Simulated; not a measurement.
# P2W (021): surface energy and levels

The task, for P2W: compute energy, relaxation and work function or band edges of the (021) face.

Method: DFT PBEsol, scalar-relativistic, plane waves, PAW.

1 further run of the same task is left out (set aside as unsound or not needed).

## 1. The starting structure

The structure is orthorhombic, space group Cmc2_1 (No. 36). The conventional cell has a = 3.150 Å, b = 11.133 Å, c = 4.954 Å, α = 90.00°, β = 90.00°, γ = 90.00°. P (site symmetry m) is surrounded by 1 P at 2.16 Å and 4 W at 2.47 to 2.48 Å. P (site symmetry m) has 1 P at 2.16 Å and 3 W at 2.48 Å as nearest neighbours. Around W (site symmetry m) lie 7 P at 2.47 to 2.48 Å.

Structure file:

```cif
data_structure
_symmetry_space_group_name_H-M 'P 1'
_symmetry_Int_Tables_number 1
_cell_length_a 5.7849
_cell_length_b 5.7849
_cell_length_c 4.9541
_cell_angle_alpha 90.000
_cell_angle_beta 90.000
_cell_angle_gamma 148.407
_cell_volume 86.85
loop_
_atom_site_label
_atom_site_type_symbol
_atom_site_fract_x
_atom_site_fract_y
_atom_site_fract_z
_atom_site_occupancy
P1 P 0.57010 0.42990 0.11724 1
P2 P 0.42990 0.57010 0.61724 1
P3 P 0.70301 0.29699 0.79940 1
P4 P 0.29699 0.70301 0.29940 1
W1 W 0.90688 0.09312 0.00035 1
W2 W 0.09312 0.90688 0.50035 1
```

It is the result of an earlier relaxation at this level (volume 14.48 Å³/atom; gap on the mesh: none (metal)).

## 2. Bulk reference on the slab's mesh

Input file input.yaml:

```yaml
crystal:
  lattice:
    - [3.149578018, 0.0, 0.0]
    - [-1.574789009, 7.4517204116, 0.0]
    - [0.0, 3.2936285751, 3.7007039993]
  atoms:
    - { symbol: P, position: [0.570099825, 0.1401996499, 0.9770431517] }
    - { symbol: P, position: [0.429900175, 0.8598003501, 0.7574424515] }
    - { symbol: P, position: [0.7030101603, 0.4060203206, 0.3933825164] }
    - { symbol: P, position: [0.2969898397, 0.5939796794, 0.7054231576] }
    - { symbol: W, position: [0.9068796216, 0.8137592432, 0.1865951183] }
    - { symbol: W, position: [0.0931203784, 0.1862407568, 0.3141136046] }
basis:
  ecutwfc: 420
kpoints:
  mp_grid: { grid: [11, 5, 9] }
hamiltonian:
  xc: pbesol
scf:
  occupations: { method: gaussian, width: 0.1 }
output:
  forces: true
  stress: true
  eigenvalues: true
```

Run with:

```bash
$ dft run input.yaml --threads 2 --pin off --max-ram 5120MiB --backend cpu --events-out ev --progress --plain --runs-dir out
```

The log of the run, cut to the lines that bear on the results:

```text
[...]
SCF converged after 7 iterations
Free energy (F): -23476.220941 eV
[...]
E sigma→0 (E₀):  -23476.217347 eV
Entropy (-TS):   -0.007189 eV (-1.198 meV/atom)
Fermi energy:    15.621647 eV
[...]
--- Forces (eV/Å), atoms counted from 1 ---
  atom   1  P      0.00174821    -0.00105531    -0.00204656
  atom   2  P     -0.00101297    -0.00210856    -0.00058663
  atom   3  P     -0.00069574     0.00199225    -0.00447946
  atom   4  P     -0.00096546    -0.00548186     0.00482008
  atom   5  W      0.00252098    -0.00947779     0.01136462
  atom   6  W     -0.00159506     0.01612983    -0.00905570
[...]
--- Stress (GPa, compression-positive) ---
       -0.091787      -0.001236      -0.009895
       -0.001236       0.038610      -0.059887
       -0.009895      -0.059887       0.020893
  P = ⅓ Tr σ = -0.0108 GPa (-0.108 kbar)
--- Band table (eV; the first three rows and the last of 248) ---
[...]
```

Wall time 33 s (2 threads of Intel Xeon Platinum 8259CL at 2.50GHz (Skylake/Cascade Lake), shared host); peak memory 0.78 GiB.

Bulk reference and slab share their plane, in-plane mesh and smearing. Its energy with the smearing taken to zero: -3912.7029 eV/atom.

## 3. Cutting the (021) slab

Miller indices refer to the conventional cell of the relaxed bulk, Cmc2_1 (No. 36): a = 3.150 Å, b = 11.133 Å, c = 4.954 Å, α = 90.00°, β = 90.00°, γ = 90.00°.

Cut from the relaxed bulk: a (021) slab, 14.0 Å thick as cut, with 15 Å of vacuum; its outer planes are P (top) and P (bottom).

The slab as cut. Layers, bottom to top:

```
plane  atoms per cell  height over the lowest (Å)
    1               P                        0.00
    2               W                        0.78
    3              PW                        1.39
    4              P2                        2.79
    5               P                        3.70
    6               W                        4.48
    7              PW                        5.09
    8              P2                        6.49
    9               P                        7.40
   10               W                        8.18
   11              PW                        8.80
   12              P2                       10.19
   13               P                       11.10
   14               W                       11.88
   15              PW                       12.50
   16              P2                       13.89
```

## 4. The slab as cut, atoms at the bulk's places

A dipole layer in the vacuum cancels the field that periodic copies would set up if the slab's two faces differ.

Input file input.yaml:

```yaml
crystal:
  lattice:
    - [3.149578018, 0.0, 0.0]
    - [-1.574789009, 7.4517204116, 0.0]
    - [0.0, 0.0, 28.9901388079]
  atoms:
    - { symbol: P, position: [0.7860242737, 0.5720485473, 0.2587086612] }
    - { symbol: W, position: [0.1691146071, 0.3382292142, 0.285458785] }
    - { symbol: W, position: [0.3835366769, 0.7670733539, 0.3017370159] }
    - { symbol: P, position: [0.0109447189, 0.0218894379, 0.3118560008] }
    - { symbol: P, position: [0.6738847132, 0.3477694265, 0.3516892026] }
    - { symbol: P, position: [0.8182912014, 0.6365824028, 0.3583296678] }
    - { symbol: P, position: [0.0070221368, 0.0140442736, 0.3863625515] }
    - { symbol: W, position: [0.3901124702, 0.7802249405, 0.4131126753] }
    - { symbol: W, position: [0.6045345401, 0.2090690801, 0.4293909062] }
    - { symbol: P, position: [0.2319425821, 0.4638851641, 0.4395098911] }
    - { symbol: P, position: [0.8948825764, 0.7897651527, 0.4793430929] }
    - { symbol: P, position: [0.0392890645, 0.078578129, 0.4859835582] }
    - { symbol: P, position: [0.2280199999, 0.4560399998, 0.5140164418] }
    - { symbol: W, position: [0.6111103333, 0.2222206667, 0.5407665656] }
    - { symbol: W, position: [0.8255324032, 0.6510648064, 0.5570447965] }
    - { symbol: P, position: [0.4529404452, 0.9058808904, 0.5671637814] }
    - { symbol: P, position: [0.1158804395, 0.231760879, 0.6069969832] }
    - { symbol: P, position: [0.2602869276, 0.5205738553, 0.6136374485] }
    - { symbol: P, position: [0.449017863, 0.8980357261, 0.6416703322] }
    - { symbol: W, position: [0.8321081965, 0.6642163929, 0.6684204559] }
    - { symbol: W, position: [0.0465302663, 0.0930605326, 0.6846986868] }
    - { symbol: P, position: [0.6739383083, 0.3478766166, 0.6948176717] }
    - { symbol: P, position: [0.3368783026, 0.6737566052, 0.7346508735] }
    - { symbol: P, position: [0.4812847908, 0.9625695815, 0.7412913388] }
basis:
  ecutwfc: 420
kpoints:
  mp_grid: { grid: [11, 5, 1] }
hamiltonian:
  xc: pbesol
scf:
  occupations: { method: gaussian, width: 0.1 }
output:
  forces: true
  stress: true
  eigenvalues: true
  write_density: true
  write_potential: true
  elf: true
  volumetric_format: npy
efield:
  axis: 3
  dipole_correction: true
```

Run with:

```bash
$ dft run input.yaml --threads 2 --pin off --max-ram 5120MiB --backend cpu --events-out ev --progress --plain --runs-dir out
```

The log of the run, cut to the lines that bear on the results:

```text
Warning: crystal.symmetry: narrowed to the stabiliser of the k-point mesh — unitary ops 2 → 1; excluded 1 operation that carries a point of the 11×5×1 mesh (shift [0, 0, 0]) off the mesh (the run samples exactly the mesh kpoints.mp_grid names, as under crystal.symmetry.detect: false, and [...]
Warning: RAYON_NUM_THREADS=2 ignored (pool sized by the plan → 2); use --threads N
[...]
Pseudopotentials: kind: paw
Pseudopotential: P, paw, valence charge 5, recommended cutoff 420 eV (normal), P.paw
Pseudopotential: W, paw, valence charge 14, recommended cutoff 420 eV (normal), W.paw
Functional definition: PBEsol
[...]
Crystal: 24 atoms, lattice volume = 680.392 Å³
Basis set: ecut = 420 eV, 13345 PW (Γ), exchange–correlation on 48×108×400 points (8 copies of the dense FFT grid, shifted against one another)
Bands: 120, of which v1, the nominal top of the filled ones, is band 96 counted from 1 (95 counted from 0)
Symmetry: 1 space group operations
k-points: 28 of 55 (time reversal used)
[...]
WARN: The output density's exchange-correlation potential varies sharply where the density is thin. Do not read a vacuum level from v_tot or v_xc, or from such a field of the output density. On a cell that repeats whose density bears no net charge and no dipole along the vacuum's axis use [...]
SCF converged after 11 iterations
Free energy (F): -93898.574110 eV
[...]
E sigma→0 (E₀):  -93898.544042 eV
Entropy (-TS):   -0.060137 eV (-2.506 meV/atom)
Fermi energy:    5.385509 eV
Dipole field:    D = -0.022727 V/Å  (p = -0.085457 e·Å, saw-weighted, corrected)
Work function:   Φ+ = 5.4431 eV   Φ− = 4.7842 eV
Levels:          The Fermi level and band energies are counted from a zero that moves with the ramp; work functions are not
[...]
--- Forces (eV/Å), atoms counted from 1 ---
  atom   1  P     -0.00375236    -0.65172901    -0.30232534
  atom   2  W      0.00675271     0.92734678     1.40507008
  atom   3  W     -0.00369367    -0.92641918     1.43572582
  atom   4  P      0.00047089     0.37515300    -1.00372664
  atom   5  P     -0.00032355     0.01530243    -1.07352776
  atom   6  P      0.00023278     0.09615754    -0.44505445
  atom   7  P      0.00007279     0.10042409    -0.09836300
  atom   8  W     -0.00157719     0.14407804    -0.01005599
[...]
--- Stress (GPa, compression-positive) ---
       -1.558548      -0.001263       0.001626
       -0.001263      -1.762430       0.091807
        0.001626       0.091807      -0.615877
  P = ⅓ Tr σ = -1.3123 GPa (-13.123 kbar)
--- Band table (eV; the first three rows and the last of 28) ---
[...]
```

It took 3.6 min on 2 threads of Intel Xeon Platinum 8259CL at 2.50GHz (Skylake/Cascade Lake), shared host; peak memory 2.3 GiB.

This gives work function 5.44 eV (top face), 4.78 eV (bottom face); dipole along +c -0.085 e·Å per cell.

Density in a lattice plane of the grid's cell (edges 7.62 and 28.99 Å, at 0.007 of the third edge), which holds P and W.

Ten even steps from ' ' (0.00 e/Å³) to '@' (3.75 e/Å³):
```
            
            
            
            
            
==++..  ..  
  ..    ++  
  ......    
        @@  
....  ..  ..
  ......  ..
            
::  ..  ::  
  ..%%      
      ....  
            
            
            
            
            
```
Columns run along the first of these edges and rows up along the second, over one cell in 6 and 20 even steps from the bottom left corner. Atoms in the plane (fractional): P at (0.02, 0.31), P at (0.01, 0.39), P at (0.08, 0.49), W at (0.09, 0.68).

ELF in the same plane.

Values, 12 rows by 6 columns:
```
0.00 0.00 0.00 0.00 0.00 0.00
0.00 0.00 0.00 0.01 0.01 0.00
0.32 0.16 0.14 0.31 0.70 0.10
0.38 0.51 0.37 0.28 0.69 0.27
0.06 0.78 0.48 0.59 0.35 0.37
0.73 0.69 0.55 0.63 0.60 0.64
0.50 0.40 0.52 0.65 0.19 0.26
0.64 0.41 0.71 0.29 0.81 0.23
0.17 0.21 0.15 0.77 0.82 0.18
0.00 0.00 0.01 0.03 0.04 0.01
0.00 0.00 0.00 0.00 0.00 0.00
0.00 0.00 0.00 0.00 0.00 0.00
```
Columns run along the first of these edges and rows up along the second, over one cell in 6 and 12 even steps from the bottom left corner. Atoms in the plane (fractional): P at (0.02, 0.31), P at (0.01, 0.39), P at (0.08, 0.49), W at (0.09, 0.68).

Both are smooth fields of the valence electrons: close to the nuclei they are not physical.

Maxima of ELF outside the ion cores: 0.98 beside P, off the lines to its neighbours, 0.9 Å from P; 0.92 on the P–P line, 1.0 Å from P; 0.91 in the shell around P, 0.7 Å from P.

[end of part 1 of 2]
